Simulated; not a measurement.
# CuAu: energies, forces and stress near the listed structure, part 2 of 2

How do energy, forces, pressure and gap of CuAu change under further strains and shifts, other functionals? Each case is one self-consistent run.

DFT PBEsol, scalar-relativistic, plane waves, PAW.

### 7 A distortion of lower symmetry

What differs from the listed cell: strain xx, yy, zz, yz, xz, xy = +3.8, +3.8, +0.8, +0.0, +0.0, +0.0 %; atoms moved by 0.25 Å root mean square, at most 0.25 Å.

Input file input.yaml:

```yaml
crystal:
  lattice:
    - [2.905224, 0.0, 0.0]
    - [0.0, 2.905224, 0.0]
    - [0.0, 0.0, 3.6978186]
  atoms:
    - { symbol: Cu, position: [0.5, 0.5, 0.568119891] }
    - { symbol: Au, position: [0.0, 0.0, -0.068119891] }
basis:
  ecutwfc: 420
kpoints:
  mp_grid: { grid: [16, 16, 12] }
hamiltonian:
  xc: pbesol
scf:
  occupations: { method: gaussian, width: 0.1 }
output:
  forces: true
  stress: true
  eigenvalues: true
  populations: true
```

Launch:

```
$ dft run input.yaml --threads 1 --pin off --max-ram 1331MiB --backend cpu --events-out ev --progress --plain --runs-dir out
```

Output, shortened:

```text
Warning: RAYON_NUM_THREADS=1 ignored (pool sized by the plan → 1); use --threads N
[...]
Pseudopotentials: kind: paw
Pseudopotential: Cu, paw, valence charge 19, recommended cutoff 420 eV (normal), Cu.paw
Pseudopotential: Au, paw, valence charge 19, recommended cutoff 420 eV (normal), Au.paw
Functional definition: PBEsol
[...]
Crystal: 2 atoms, lattice volume = 31.211 Å³
Basis set: ecut = 420 eV, 617 PW (Γ), exchange–correlation on 40×40×50 points (8 copies of the dense FFT grid, shifted against one another)
Bands: 23, of which v1, the nominal top of the filled ones, is band 19 counted from 1 (18 counted from 0)
Symmetry: 8 space group operations
Space group: P4mm (ITA 99), of the structure as read, at distance tolerance 3.1e-5 Å
k-points: 315 of 3072 (time reversal used)
[...]
SCF iter   1: F=—  HF=-19595.290098 eV  |F-HF|=—  |Δ(HF+E_count)|=         —  Δρ=1.56e-2  dr2=4.58e-2  ethr=1.77e-3  ⟨swp⟩=5.0  Hψ=27586  notcnv=0
[...]
SCF iter   7: F=-19595.280818 eV  HF=-19595.280818 eV  |F-HF|=3.56e-8  |Δ(HF+E_count)|=   1.75e-8  Δρ=1.27e-5  dr2=6.76e-8  ethr=2.63e-10  ⟨swp⟩=5.3  Hψ=30955  notcnv=0
[...]
SCF converged after 7 iterations
Free energy (F): -19595.280818 eV
[...]
E sigma→0 (E₀):  -19595.279680 eV
Entropy (-TS):   -0.002275 eV (-1.137 meV/atom)
Fermi energy:    17.180190 eV
[...]
--- Forces (eV/Å), atoms counted from 1 ---
  atom   1  Cu    -0.00000000     0.00000000    -2.49334027
  atom   2  Au     0.00000000     0.00000000     2.49325614
[...]
--- Stress (GPa, compression-positive) ---
        6.304355       0.000000       0.000000
        0.000000       6.304355       0.000000
        0.000000       0.000000       0.013758
  P = ⅓ Tr σ = 4.2075 GPa (42.075 kbar)
--- Band table (eV; the first three rows and the last of 315) ---
[... band rows left out ...]
[...]
--- Löwdin populations: 2 sites ---
  site symbol       q [e]
     0     Cu     18.7858
     1     Au     18.9001
  spilling = 0.008267 (of n_electrons = 38.000000)
```

Wall time 49 s (1 thread of an x86-64 CPU, shared host); peak memory 0.51 GiB.

By site:

```tsv
atom	Löwdin electrons
Cu1	18.79
Au2	18.90
```

The Löwdin counts miss 0.31 of the 38 electrons, which the atomic orbitals do not span, so they are no charges.

### 8 A change within the space group

The change: strain xx, yy, zz, yz, xz, xy = +1.9, +1.9, +10.9, +0.0, +0.0, +0.0 %.

Input file input.yaml:

```yaml
crystal:
  lattice:
    - [2.854544, 0.0, 0.0]
    - [0.0, 2.854544, 0.0]
    - [0.0, 0.0, 4.0717916]
  atoms:
    - { symbol: Cu, position: [0.5, 0.5, 0.5] }
    - { symbol: Au, position: [0.0, 0.0, 0.0] }
basis:
  ecutwfc: 420
kpoints:
  mp_grid: { grid: [16, 16, 12] }
hamiltonian:
  xc: pbesol
scf:
  occupations: { method: gaussian, width: 0.1 }
output:
  forces: true
  stress: true
  eigenvalues: true
  populations: true
```

Launch:

```
$ dft run input.yaml --threads 1 --pin off --max-ram 1331MiB --backend cpu --events-out ev --progress --plain --runs-dir out
```

Output, shortened:

```text
Warning: RAYON_NUM_THREADS=1 ignored (pool sized by the plan → 1); use --threads N
[...]
[... 4 set-up lines as earlier in the session ...]
[...]
Crystal: 2 atoms, lattice volume = 33.179 Å³
Basis set: ecut = 420 eV, 673 PW (Γ), exchange–correlation on 40×40×60 points (8 copies of the dense FFT grid, shifted against one another)
Bands: 23, of which v1, the nominal top of the filled ones, is band 19 counted from 1 (18 counted from 0)
[... 1 set-up line as earlier in the session ...]
Space group: P4/mmm (ITA 123), of the structure as read, at distance tolerance 3.2e-5 Å
k-points: 315 of 3072
[...]
SCF iter   1: F=—  HF=-19595.675083 eV  |F-HF|=—  |Δ(HF+E_count)|=         —  Δρ=1.53e-2  dr2=4.79e-2  ethr=1.77e-3  ⟨swp⟩=5.3  Hψ=27527  notcnv=0
[...]
SCF iter   7: F=-19595.664807 eV  HF=-19595.664807 eV  |F-HF|=7.72e-9  |Δ(HF+E_count)|=   5.32e-9  Δρ=1.04e-5  dr2=3.35e-8  ethr=2.63e-10  ⟨swp⟩=5.3  Hψ=29124  notcnv=0
[...]
SCF converged after 7 iterations
Free energy (F): -19595.664807 eV
[...]
E sigma→0 (E₀):  -19595.663527 eV
Entropy (-TS):   -0.002560 eV (-1.280 meV/atom)
Fermi energy:    15.730822 eV
[...]
--- Forces (eV/Å), atoms counted from 1 ---
  atom   1  Cu     0.00000000    -0.00000000    -0.00000000
  atom   2  Au     0.00000000     0.00000000     0.00000000
[...]
--- Stress (GPa, compression-positive) ---
      -16.251670      -0.000000      -0.000000
       -0.000000     -16.251670      -0.000000
       -0.000000      -0.000000     -18.742755
  P = ⅓ Tr σ = -17.0820 GPa (-170.820 kbar)
--- Band table (eV; the first three rows and the last of 315) ---
[... band rows left out ...]
[...]
--- Löwdin populations: 2 sites ---
  site symbol       q [e]
     0     Cu     18.8068
     1     Au     18.8791
  spilling = 0.008263 (of n_electrons = 38.000000)
```

Run time: 30 s. Hardware: 1 thread of an x86-64 CPU, shared host; peak memory 0.48 GiB.

Per atom:

```tsv
atom	Löwdin electrons
Cu1	18.81
Au2	18.88
```

The Löwdin counts miss 0.31 of the 38 electrons, which the atomic orbitals do not span, so they are no charges.

### 9 Another functional, on a distorted cell: LDA

What differs from the listed cell: strain xx, yy, zz, yz, xz, xy = +4.6, +4.6, +4.6, +0.0, +0.0, +0.0 %.

Input file input.yaml:

```yaml
crystal:
  lattice:
    - [2.929164, 0.0, 0.0]
    - [0.0, 2.929164, 0.0]
    - [0.0, 0.0, 3.8392971]
  atoms:
    - { symbol: Cu, position: [0.5, 0.5, 0.5] }
    - { symbol: Au, position: [0.0, 0.0, 0.0] }
basis:
  ecutwfc: 420
kpoints:
  mp_grid: { grid: [16, 16, 12] }
hamiltonian:
  xc: lda
scf:
  occupations: { method: gaussian, width: 0.1 }
output:
  forces: true
  stress: true
  eigenvalues: true
```

Launch:

```
$ dft run input.yaml --threads 1 --pin off --max-ram 1331MiB --backend cpu --events-out ev --progress --plain --runs-dir out
```

Output, shortened:

```text
Warning: RAYON_NUM_THREADS=1 ignored (pool sized by the plan → 1); use --threads N
[...]
[... 4 set-up lines as earlier in the session ...]
[...]
Crystal: 2 atoms, lattice volume = 32.941 Å³
Basis set: ecut = 420 eV, 633 PW (Γ)
Bands: 23, of which v1, the nominal top of the filled ones, is band 19 counted from 1 (18 counted from 0)
[... 2 set-up lines as earlier in the session ...]
k-points: 315 of 3072
[...]
SCF iter   1: F=—  HF=-19420.370177 eV  |F-HF|=—  |Δ(HF+E_count)|=         —  Δρ=1.91e-2  dr2=6.24e-2  ethr=1.77e-3  ⟨swp⟩=5.3  Hψ=27455  notcnv=0
[...]
SCF iter   7: F=-19420.357116 eV  HF=-19420.357116 eV  |F-HF|=2.62e-8  |Δ(HF+E_count)|=   5.79e-8  Δρ=1.02e-5  dr2=5.04e-8  ethr=2.63e-10  ⟨swp⟩=5.3  Hψ=29392  notcnv=0
[...]
SCF converged after 7 iterations
Free energy (F): -19420.357116 eV
[...]
E sigma→0 (E₀):  -19420.355382 eV
Entropy (-TS):   -0.003467 eV (-1.734 meV/atom)
Fermi energy:    15.668764 eV
[...]
--- Forces (eV/Å), atoms counted from 1 ---
  atom   1  Cu     0.00000000     0.00000000     0.00000000
  atom   2  Au    -0.00000000    -0.00000000     0.00000000
[...]
--- Stress (GPa, compression-positive) ---
      -20.804757       0.000000       0.000000
        0.000000     -20.804757       0.000000
        0.000000       0.000000     -21.175944
  P = ⅓ Tr σ = -20.9285 GPa (-209.285 kbar)
--- Band table (eV; the first three rows and the last of 315) ---
  k-point 0: bands = ["-95.4795", "-89.8734", "-53.3088", "-53.3030", "-53.3030", "-41.1668", "-41.1263", "-41.1263", "6.9354", "9.9910", "10.1358", "12.0825", "12.0825", "12.9564", "13.2013", "13.7579", "14.1176", "14.2866", "14.2866", "17.8609", "22.5437", "25.0931", "25.0931"]
[...]
```

Wall time 23 s (1 thread of an x86-64 CPU, shared host); peak memory 0.48 GiB.

### 10 All points side by side

The summary covers parts 1 to 2.

```
step                                          case  energy (meV/atom)  pressure (GPa)  largest force (eV/Å)  gap on the mesh (eV)
   2                    a change within a subgroup               +0.0           -12.9                  0.16                  0.00
   3  another functional, on a distorted cell: LDA                n/a            -3.7                  0.00                  0.00
   6                    a change within a subgroup             +73.2*            25.8                  2.03                  0.00
   7                a distortion of lower symmetry            +213.1*             4.2                  2.49                  0.00
   8               a change within the space group             +21.2*           -17.1                  0.00                  0.00
   9  another functional, on a distorted cell: LDA                n/a           -20.9                  0.00                  0.00
```

Energies are counted from step 2, with the smearing taken to zero; a star marks another k mesh, which can shift energies by itself, so starred rows don't rank against the others. Other atoms or functionals have another zero of energy (n/a). A gap of 0.00 means none on the mesh at this level.

In words: Among the distorted cells of the listed formula and level the largest force, 2.49 eV/Å, comes in step 7, shared by 2 atoms. The pressure is 25.8 GPa in the smallest cell and -17.1 GPa in the largest; between them shape and moved atoms count too. The distorted cells of the listed formula and level show no gap on the mesh. The runs treat Au without spin-orbit coupling.
